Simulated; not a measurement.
# C9H20: single points with varied inputs

How do the results and run time of C9H20 respond when the settings are drawn wide?

Computed with an electronic-structure code, Gaussian basis. Level: the settings change from run to run.

## (1) The molecule

The geometry comes from an earlier relaxation with PBE0-D4 in a triple-zeta def2 set; it is a stationary point, not always the lowest conformer.

SMILES `CCCCCC(C)(C)C`, 29 atoms, charge 0, spin multiplicity 1.

Atoms are counted from 1 here; the program's logs count them from 0.

Bond lengths: C1–C2 1.520 Å, C1–H10 1.093 Å, C1–H11 1.094 Å, C1–H12 1.092 Å, C2–C3 1.525 Å, C2–H13 1.095 Å, C2–H14 1.095 Å, C3–C4 1.525 Å, C3–H15 1.096 Å, C3–H16 1.096 Å, C4–C5 1.520 Å, C4–H17 1.094 Å, C4–H18 1.094 Å, C5–C6 1.536 Å, C5–H19 1.098 Å, C5–H20 1.096 Å, C6–C7 1.527 Å, C6–C8 1.527 Å and more. Angles: C2–C1–H10 111.8°, C2–C1–H11 111.1°, C2–C1–H12 111.2°, H10–C1–H11 107.4°, H10–C1–H12 107.4°, H11–C1–H12 107.7°, C1–C2–C3 113.9°, C1–C2–H13 109.2°, C1–C2–H14 109.5°, C3–C2–H13 108.3°, C3–C2–H14 109.9°, H13–C2–H14 105.7°, C2–C3–C4 115.4°, C2–C3–H15 108.6°, C2–C3–H16 108.8°, C4–C3–H15 108.6°, C4–C3–H16 108.9°, H15–C3–H16 106.1° and more.

## (2) r2SCAN50/STO-3G

Options: multiplicity 3, atoms shaken by 0.08 Å, a grid of angular degree 11, a point charge of 2.00 e beside it, D3(BJ) dispersion, the search for lower states set to light.

The input, in.yaml:

```yaml
crystal:
  periodic: [false, false, false]
  atoms:
    - {symbol: C, position_ang: [-0.240206, 0.919097, -3.093350]}
    - {symbol: C, position_ang: [-0.298930, 2.005654, -2.068772]}
    - {symbol: C, position_ang: [-1.391413, 1.627677, -1.054745]}
    - {symbol: C, position_ang: [-1.163118, 0.336298, -0.142486]}
    - {symbol: C, position_ang: [0.357187, 0.366181, 0.474789]}
    - {symbol: C, position_ang: [0.725216, -0.853045, 1.351131]}
    - {symbol: C, position_ang: [-0.541924, -1.110112, 2.475778]}
    - {symbol: C, position_ang: [0.562793, -2.212208, 0.641269]}
    - {symbol: C, position_ang: [1.967639, -0.646767, 1.974280]}
    - {symbol: H, position_ang: [0.277992, -0.073767, -2.848680]}
    - {symbol: H, position_ang: [-1.279983, 0.595120, -3.667987]}
    - {symbol: H, position_ang: [0.371845, 1.166487, -4.003215]}
    - {symbol: H, position_ang: [-0.744790, 2.835625, -2.642045]}
    - {symbol: H, position_ang: [0.558133, 2.284586, -1.637391]}
    - {symbol: H, position_ang: [-2.570087, 1.472400, -1.600367]}
    - {symbol: H, position_ang: [-1.514155, 2.474835, -0.421133]}
    - {symbol: H, position_ang: [-1.901506, 0.097074, 0.466140]}
    - {symbol: H, position_ang: [-1.226639, -0.580870, -0.937835]}
    - {symbol: H, position_ang: [0.334013, 1.288956, 1.158739]}
    - {symbol: H, position_ang: [1.093417, 0.554678, -0.154344]}
    - {symbol: H, position_ang: [-0.251875, -1.774802, 3.015939]}
    - {symbol: H, position_ang: [-0.586887, -0.023913, 2.951332]}
    - {symbol: H, position_ang: [-1.434772, -1.390006, 2.065308]}
    - {symbol: H, position_ang: [1.388062, -2.051055, -0.461236]}
    - {symbol: H, position_ang: [0.909132, -2.981279, 1.065968]}
    - {symbol: H, position_ang: [-0.383288, -2.333077, 0.078615]}
    - {symbol: H, position_ang: [1.901276, 0.231017, 2.542084]}
    - {symbol: H, position_ang: [2.756954, -0.560477, 1.350945]}
    - {symbol: H, position_ang: [2.247904, -1.555675, 2.641284]}
basis:
  gaussian: {orbitals: STO-3G, final_grid: {core_spheres: 5, valence_spheres: 4, degree: 11}, point_charges: [{charge: 2.00, position_ang: [7.706, -0.545, 0.879]}]}
magnetization: {spin_polarized: true, initial_magnetization: 2}
hamiltonian: {xc: {name: r2SCAN50}, dispersion: d3bj}
scf: {lower_state_search: light}
output: {forces: true}
```

The run is started by

```bash
> dft run in.yaml --threads 5 --pin off --events-out ev --progress --plain --max-ram 66560MiB --backend cpu
```

Standard output, cut to the lines that bear on the results:

```text
Warning: the engine holds no damping parameters fitted to this dispersion correction and functional, so the run takes those fitted to r2scan50 beside the three-body term, which d3bj leaves out (hamiltonian.dispersion, under Limitations)
Functional definition: r2SCAN50
  name "r2SCAN50"
  cite "Bursch, Neugebauer, Ehlert & Grimme, J. Chem. Phys. 156, 134105 (2022) doi:10.1063/5.0086040"
  cite "Furness, Kaplan, Ning, Perdew & Sun, J. Phys. Chem. Lett. 11, 8208 (2020) doi:10.1021/acs.jpclett.0c02405"
  cite "Furness, Kaplan, Ning, Perdew & Sun, J. Phys. Chem. Lett. 11, 9248 (2020) doi:10.1021/acs.jpclett.0c03077"
  parent r2scan
[...]
930 factors; integrals over basis functions are off by at most 4.1e-5 eV
[...]
mean field -9524.26491054 eV, -350.0102796838 hartree, gradient 5.0e-5 eV, S^2 2.006479; 0 other end points of the search recorded, 0 dependent functions left out
[...]
reference -9524.26492579 eV, -350.0102802440 hartree; 38, 36 occupied and 27, 29 virtual orbitals, 930 factors
Total energy: -9524.54815994 eV, -350.0206889073 hartree
Atom 0 at    -0.240206     0.919097    -3.093350 Å, force     0.278848    -4.943340    -5.820024 eV/Å
Atom 1 at    -0.298930     2.005654    -2.068772 Å, force    -6.856014    -1.375092    -2.865859 eV/Å
Atom 2 at    -1.391413     1.627677    -1.054745 Å, force    -5.398751    -2.015455    -0.197103 eV/Å
Atom 3 at    -1.163118     0.336298    -0.142486 Å, force     7.715277    -1.220457    -9.023705 eV/Å
[...]
Atom 12 at    -0.744790     2.835625    -2.642045 Å, force     0.646054     0.199611     0.686983 eV/Å
Atom 13 at     0.558133     2.284586    -1.637391 Å, force     4.343777     1.057028     2.087694 eV/Å
Atom 14 at    -2.570087     1.472400    -1.600367 Å, force     5.343178     0.701532     1.966131 eV/Å
Atom 15 at    -1.514155     2.474835    -0.421133 Å, force    -0.245550     1.065310     1.062199 eV/Å
Atom 16 at    -1.901506     0.097074     0.466140 Å, force    -4.081376    -0.369645     4.559251 eV/Å
Atom 17 at    -1.226639    -0.580870    -0.937835 Å, force     0.592752     2.872395     2.571157 eV/Å
Atom 18 at     0.334013     1.288956     1.158739 Å, force     0.259251    -1.797261    -0.967088 eV/Å
Atom 19 at     1.093417     0.554678    -0.154344 Å, force     3.780197     0.778058    -4.645276 eV/Å
Atom 20 at    -0.251875    -1.774802     3.015939 Å, force     4.423493    -9.308196     8.707804 eV/Å
Atom 21 at    -0.586887    -0.023913     2.951332 Å, force    -0.410924    -3.661400    -0.686357 eV/Å
Atom 22 at    -1.434772    -1.390006     2.065308 Å, force    -2.782468    -0.404028    -1.984954 eV/Å
Atom 23 at     1.388062    -2.051055    -0.461236 Å, force     7.249029     1.928839    -9.745852 eV/Å
Atom 24 at     0.909132    -2.981279     1.065968 Å, force     3.685234    -7.189261     3.650996 eV/Å
Atom 25 at    -0.383288    -2.333077     0.078615 Å, force     1.545006    -0.025676    -0.145763 eV/Å
Atom 26 at     1.901276     0.231017     2.542084 Å, force     0.371223     1.523306     1.537980 eV/Å
Atom 27 at     2.756954    -0.560477     1.350945 Å, force     2.884937     0.562800    -3.176792 eV/Å
Atom 28 at     2.247904    -1.555675     2.641284 Å, force    -0.824073     2.346692    -1.128910 eV/Å
Dipole moment:    -0.285642     0.136816     0.113047 e Å
```

Wall time 3.5 s (5 threads of AMD EPYC 7R13, shared host); peak memory 0.26 GiB.

Largest force 16.498 eV/Å, dipole 1.62 D, ⟨S²⟩ 2.006.

## (3) BHLYP/x2c-TZVPPall

Options: atoms shaken by 0.15 Å, a point charge of 0.50 e beside it.

The input, in.yaml:

```yaml
crystal:
  periodic: [false, false, false]
  atoms:
    - {symbol: C, position_ang: [-0.383496, 0.738652, -3.192300]}
    - {symbol: C, position_ang: [-0.488096, 1.911745, -2.111034]}
    - {symbol: C, position_ang: [-1.432385, 1.951996, -0.977284]}
    - {symbol: C, position_ang: [-1.018230, 0.235607, -0.072756]}
    - {symbol: C, position_ang: [0.438333, 0.402264, 0.690100]}
    - {symbol: C, position_ang: [0.544234, -0.790029, 1.525826]}
    - {symbol: C, position_ang: [-0.515208, -1.069710, 2.524954]}
    - {symbol: C, position_ang: [0.422551, -2.157467, 0.566922]}
    - {symbol: C, position_ang: [1.999578, -0.690602, 2.248021]}
    - {symbol: H, position_ang: [0.347342, -0.144124, -2.806317]}
    - {symbol: H, position_ang: [-1.419923, 1.012338, -3.753633]}
    - {symbol: H, position_ang: [0.223695, 1.353128, -3.927460]}
    - {symbol: H, position_ang: [-0.550825, 3.036182, -2.663775]}
    - {symbol: H, position_ang: [0.573359, 2.138013, -1.341246]}
    - {symbol: H, position_ang: [-2.289270, 1.501098, -1.714100]}
    - {symbol: H, position_ang: [-1.285495, 2.418246, -0.528064]}
    - {symbol: H, position_ang: [-1.757200, 0.247897, 0.416499]}
    - {symbol: H, position_ang: [-1.367061, -0.732324, -0.954511]}
    - {symbol: H, position_ang: [0.481644, 1.267545, 1.151769]}
    - {symbol: H, position_ang: [0.901072, 0.400932, -0.423372]}
    - {symbol: H, position_ang: [-0.081051, -1.854725, 3.281540]}
    - {symbol: H, position_ang: [-0.451594, 0.029162, 3.033899]}
    - {symbol: H, position_ang: [-1.454804, -1.132401, 2.078479]}
    - {symbol: H, position_ang: [1.582190, -2.063828, -0.465244]}
    - {symbol: H, position_ang: [0.962460, -2.789456, 1.041918]}
    - {symbol: H, position_ang: [-0.193659, -2.498038, 0.131936]}
    - {symbol: H, position_ang: [1.841885, 0.023632, 2.826933]}
    - {symbol: H, position_ang: [2.954474, -0.455482, 1.504086]}
    - {symbol: H, position_ang: [1.958511, -1.744545, 2.618066]}
basis:
  gaussian: {orbitals: x2c-TZVPPall, point_charges: [{charge: 0.50, position_ang: [7.181, -0.840, 0.171]}]}
hamiltonian: {xc: {name: BHLYP}}
output: {forces: true}
```

The run is started by

```bash
> dft run in.yaml --threads 5 --pin off --events-out ev --progress --plain --max-ram 66560MiB --backend cuda --devices 0, --max-vram 37GiB
```

Standard output, cut to the lines that bear on the results:

```text
Functional definition: BHLYP
  name "BHLYP"
  cite "Becke, J. Chem. Phys. 98, 1372 (1993) doi:10.1063/1.464304"
  cite "Becke, Phys. Rev. A 38, 3098 (1988) doi:10.1103/PhysRevA.38.3098"
  cite "Lee, Yang & Parr, Phys. Rev. B 37, 785 (1988) doi:10.1103/PhysRevB.37.785"
[...]
3169 factors; their error is unknown
[...]
mean field -9637.52016099 eV, -354.1723333704 hartree, gradient 3.2e-5 eV, S^2 0.000000; 0 other end points of the search recorded, 0 dependent functions left out
[...]
reference -9637.52043371 eV, -354.1723433930 hartree; 37, 37 occupied and 522, 522 virtual orbitals, 3169 factors
Total energy: -9637.52043371 eV, -354.1723433930 hartree
Relativity: scalar
Atom 0 at    -0.383496     0.738652    -3.192300 Å, force     1.092124     4.657097     0.032350 eV/Å
Atom 1 at    -0.488096     1.911745    -2.111034 Å, force     5.168486     4.239340     1.574602 eV/Å
[...]
Atom 19 at     0.901072     0.400932    -0.423372 Å, force     0.712249    -0.064283     3.686298 eV/Å
Atom 20 at    -0.081051    -1.854725     3.281540 Å, force    -1.812933     1.484280    -1.589434 eV/Å
Atom 21 at    -0.451594     0.029162     3.033899 Å, force    -1.011700    -2.786658    -0.032771 eV/Å
Atom 22 at    -1.454804    -1.132401     2.078479 Å, force    -1.291926    -0.847058    -0.068973 eV/Å
Atom 23 at     1.582190    -2.063828    -0.465244 Å, force    -3.448116     0.034288     2.420986 eV/Å
Atom 24 at     0.962460    -2.789456     1.041918 Å, force     2.713718    -4.592551     3.440914 eV/Å
Atom 25 at    -0.193659    -2.498038     0.131936 Å, force   -15.290304    -6.896849    -9.889132 eV/Å
Atom 26 at     1.841885     0.023632     2.826933 Å, force    -0.530020     5.710431     5.739745 eV/Å
Atom 27 at     2.954474    -0.455482     1.504086 Å, force    -2.953370    -0.874757     1.971358 eV/Å
Atom 28 at     1.958511    -1.744545     2.618066 Å, force     1.455281     1.440310     0.603589 eV/Å
Dipole moment:    -0.269153     0.041940     0.123048 e Å
```

Run time: 18 s. Hardware: 1 × H100 (card shared with other runs) with 5 threads of AMD EPYC 7R13, shared host; peak host memory 1.2 GiB.

Largest force 66.567 eV/Å, dipole 1.44 D.

## (4) BHLYP/STO-3G

This run has coordinates scaled by 0.92.

The input, in.yaml:

```yaml
crystal:
  periodic: [false, false, false]
  atoms:
    - {symbol: C, position_ang: [-0.217504, 0.785147, -2.921600]}
    - {symbol: C, position_ang: [-0.337203, 1.783063, -1.949536]}
    - {symbol: C, position_ang: [-1.265474, 1.484637, -0.940535]}
    - {symbol: C, position_ang: [-1.012833, 0.307563, -0.219545]}
    - {symbol: C, position_ang: [0.211056, 0.322663, 0.457274]}
    - {symbol: C, position_ang: [0.508610, -0.804688, 1.255624]}
    - {symbol: C, position_ang: [-0.443534, -0.964040, 2.275669]}
    - {symbol: C, position_ang: [0.556513, -1.968980, 0.471468]}
    - {symbol: C, position_ang: [1.768857, -0.598743, 1.840382]}
    - {symbol: H, position_ang: [0.147047, -0.069320, -2.536939]}
    - {symbol: H, position_ang: [-1.110582, 0.573168, -3.335047]}
    - {symbol: H, position_ang: [0.401289, 1.069393, -3.660785]}
    - {symbol: H, position_ang: [-0.615023, 2.644843, -2.391089]}
    - {symbol: H, position_ang: [0.565742, 1.965010, -1.541445]}
    - {symbol: H, position_ang: [-2.182341, 1.417114, -1.355719]}
    - {symbol: H, position_ang: [-1.306458, 2.259846, -0.296468]}
    - {symbol: H, position_ang: [-1.763258, 0.177010, 0.438841]}
    - {symbol: H, position_ang: [-1.051787, -0.481746, -0.843510]}
    - {symbol: H, position_ang: [0.245691, 1.143424, 1.045394]}
    - {symbol: H, position_ang: [0.960326, 0.429727, -0.209487]}
    - {symbol: H, position_ang: [-0.186205, -1.723380, 2.883547]}
    - {symbol: H, position_ang: [-0.514156, -0.131627, 2.837144]}
    - {symbol: H, position_ang: [-1.355880, -1.168423, 1.907432]}
    - {symbol: H, position_ang: [1.216818, -1.869841, -0.281892]}
    - {symbol: H, position_ang: [0.840800, -2.758368, 1.026762]}
    - {symbol: H, position_ang: [-0.339477, -2.187204, 0.072114]}
    - {symbol: H, position_ang: [1.769843, 0.228232, 2.413890]}
    - {symbol: H, position_ang: [2.479600, -0.486638, 1.136735]}
    - {symbol: H, position_ang: [2.029530, -1.377851, 2.421309]}
basis:
  gaussian: {orbitals: STO-3G}
hamiltonian: {xc: {name: BHLYP}}
output: {forces: true}
```

The run is started by

```bash
> dft run in.yaml --threads 5 --pin off --events-out ev --progress --plain --max-ram 66560MiB --backend cpu
```

Standard output, cut to the lines that bear on the results:

```text
Functional definition: BHLYP
  name "BHLYP"
  cite "Becke, J. Chem. Phys. 98, 1372 (1993) doi:10.1063/1.464304"
  cite "Becke, Phys. Rev. A 38, 3098 (1988) doi:10.1103/PhysRevA.38.3098"
  cite "Lee, Yang & Parr, Phys. Rev. B 37, 785 (1988) doi:10.1103/PhysRevB.37.785"
[...]
935 factors; integrals over basis functions are off by at most 5.1e-5 eV
[...]
mean field -9533.05223427 eV, -350.3332078745 hartree, gradient 1.7e-5 eV, S^2 0.000000; 0 other end points of the search recorded, 0 dependent functions left out
[...]
reference -9533.05241365 eV, -350.3332144665 hartree; 37, 37 occupied and 28, 28 virtual orbitals, 935 factors
Total energy: -9533.05241365 eV, -350.3332144665 hartree
Atom 0 at    -0.217504     0.785147    -2.921600 Å, force     0.232966    -1.471711    -1.580115 eV/Å
Atom 1 at    -0.337203     1.783063    -1.949536 Å, force     1.187273     1.862115    -0.095933 eV/Å
[...]
Atom 19 at     0.960326     0.429727    -0.209487 Å, force     3.220563     0.524364    -2.863757 eV/Å
Atom 20 at    -0.186205    -1.723380     2.883547 Å, force     1.060229    -3.358710     2.754541 eV/Å
Atom 21 at    -0.514156    -0.131627     2.837144 Å, force    -0.377006     3.640681     2.535675 eV/Å
Atom 22 at    -1.355880    -1.168423     1.907432 Å, force    -4.089814    -0.923563    -1.551923 eV/Å
Atom 23 at     1.216818    -1.869841    -0.281892 Å, force     2.897249     0.348009    -3.353735 eV/Å
Atom 24 at     0.840800    -2.758368     1.026762 Å, force     1.253138    -3.566870     2.388467 eV/Å
Atom 25 at    -0.339477    -2.187204     0.072114 Å, force    -3.950522    -1.052990    -1.804760 eV/Å
Atom 26 at     1.769843     0.228232     2.413890 Å, force     0.096256     3.646578     2.564445 eV/Å
Atom 27 at     2.479600    -0.486638     1.136735 Å, force     3.213858     0.504748    -3.046170 eV/Å
Atom 28 at     2.029530    -1.377851     2.421309 Å, force     1.244510    -3.413488     2.601869 eV/Å
Dipole moment:    -0.004494     0.013597     0.001820 e Å
```

Wall time 2.7 s (5 threads of AMD EPYC 7R13, shared host).

Largest force 4.581 eV/Å, dipole 0.07 D.

## (5) revPBE/def2-mTZVPP

Set apart from the defaults: a point charge of 0.50 e beside it, high accuracy, the search for lower states set to full.

The input, in.yaml:

```yaml
crystal:
  periodic: [false, false, false]
  atoms:
    - {symbol: C, position_ang: [-0.236417, 0.853421, -3.175652]}
    - {symbol: C, position_ang: [-0.366525, 1.938112, -2.119061]}
    - {symbol: C, position_ang: [-1.375515, 1.613736, -1.022320]}
    - {symbol: C, position_ang: [-1.100905, 0.334307, -0.238636]}
    - {symbol: C, position_ang: [0.229408, 0.350720, 0.497037]}
    - {symbol: C, position_ang: [0.552837, -0.874660, 1.364809]}
    - {symbol: C, position_ang: [-0.482102, -1.047869, 2.473554]}
    - {symbol: C, position_ang: [0.604906, -2.140196, 0.512465]}
    - {symbol: C, position_ang: [1.922670, -0.650807, 2.000415]}
    - {symbol: H, position_ang: [0.159833, -0.075348, -2.757543]}
    - {symbol: H, position_ang: [-1.207154, 0.623008, -3.625051]}
    - {symbol: H, position_ang: [0.436184, 1.162383, -3.979114]}
    - {symbol: H, position_ang: [-0.668503, 2.874829, -2.599010]}
    - {symbol: H, position_ang: [0.614937, 2.135880, -1.675484]}
    - {symbol: H, position_ang: [-2.372110, 1.540342, -1.473608]}
    - {symbol: H, position_ang: [-1.420063, 2.456354, -0.322248]}
    - {symbol: H, position_ang: [-1.916585, 0.192402, 0.477001]}
    - {symbol: H, position_ang: [-1.143247, -0.523636, -0.916859]}
    - {symbol: H, position_ang: [0.267056, 1.242852, 1.136297]}
    - {symbol: H, position_ang: [1.043832, 0.467094, -0.227703]}
    - {symbol: H, position_ang: [-0.202396, -1.873239, 3.134291]}
    - {symbol: H, position_ang: [-0.558865, -0.143073, 3.083853]}
    - {symbol: H, position_ang: [-1.473782, -1.270025, 2.073296]}
    - {symbol: H, position_ang: [1.322629, -2.032435, -0.306404]}
    - {symbol: H, position_ang: [0.913913, -2.998226, 1.116046]}
    - {symbol: H, position_ang: [-0.368997, -2.377395, 0.078385]}
    - {symbol: H, position_ang: [1.923742, 0.248079, 2.623794]}
    - {symbol: H, position_ang: [2.695218, -0.528954, 1.235582]}
    - {symbol: H, position_ang: [2.206011, -1.497664, 2.631858]}
basis:
  gaussian: {orbitals: def2-mTZVPP, point_charges: [{charge: 0.50, position_ang: [6.879, -0.041, -0.948]}]}
hamiltonian: {xc: {name: revPBE}}
accuracy: high
scf: {lower_state_search: full}
output: {forces: true}
```

The run is started by

```bash
> dft run in.yaml --threads 5 --pin off --events-out ev --progress --plain --max-ram 66560MiB --backend cuda --devices 0, --max-vram 37GiB
```

Standard output, cut to the lines that bear on the results:

```text
Functional definition: revPBE
  name "revPBE"
  cite "Zhang & Yang, Phys. Rev. Lett. 80, 890 (1998) doi:10.1103/PhysRevLett.80.890"
  cite "Perdew, Burke & Ernzerhof, Phys. Rev. Lett. 77, 3865 (1996) doi:10.1103/PhysRevLett.77.3865"
[...]
6535 factors; integrals over basis functions are off by at most 1.5e-7 eV
[...]
mean field -9659.89309465 eV, -354.9945235178 hartree, gradient 8.9e-8 eV, S^2 0.000000; 0 other end points of the search recorded, 0 dependent functions left out
[...]
reference -9659.89310101 eV, -354.9945237514 hartree; 37, 37 occupied and 234, 234 virtual orbitals, 6535 factors
Total energy: -9659.89310101 eV, -354.9945237514 hartree
Atom 0 at    -0.236417     0.853421    -3.175652 Å, force     0.030951    -0.102623    -0.174736 eV/Å
Atom 1 at    -0.366525     1.938112    -2.119061 Å, force     0.068908     0.171867    -0.049026 eV/Å
[...]
Atom 19 at     1.043832     0.467094    -0.227703 Å, force     0.205632     0.044776    -0.184807 eV/Å
Atom 20 at    -0.202396    -1.873239     3.134291 Å, force     0.031525    -0.206992     0.191732 eV/Å
Atom 21 at    -0.558865    -0.143073     3.083853 Å, force    -0.050211     0.209502     0.175378 eV/Å
Atom 22 at    -1.473782    -1.270025     2.073296 Å, force    -0.249251    -0.066058    -0.053488 eV/Å
Atom 23 at     1.322629    -2.032435    -0.306404 Å, force     0.175241    -0.010260    -0.238767 eV/Å
Atom 24 at     0.913913    -2.998226     1.116046 Å, force     0.067648    -0.251130     0.125706 eV/Å
Atom 25 at    -0.368997    -2.377395     0.078385 Å, force    -0.211418    -0.103704    -0.117593 eV/Å
Atom 26 at     1.923742     0.248079     2.623794 Å, force     0.041237     0.222789     0.174503 eV/Å
Atom 27 at     2.695218    -0.528954     1.235582 Å, force     0.236669     0.037224    -0.203791 eV/Å
Atom 28 at     2.206011    -1.497664     2.631858 Å, force     0.109327    -0.199922     0.177832 eV/Å
Dipole moment:    -0.142506     0.023169     0.018839 e Å
```

Wall time 18 s (1 × H100 (card shared with other runs) with 5 threads of AMD EPYC 7R13, shared host); peak host memory 1.5 GiB.

Largest force 0.315 eV/Å, dipole 0.70 D.

(Continued in part 2 of 2.)
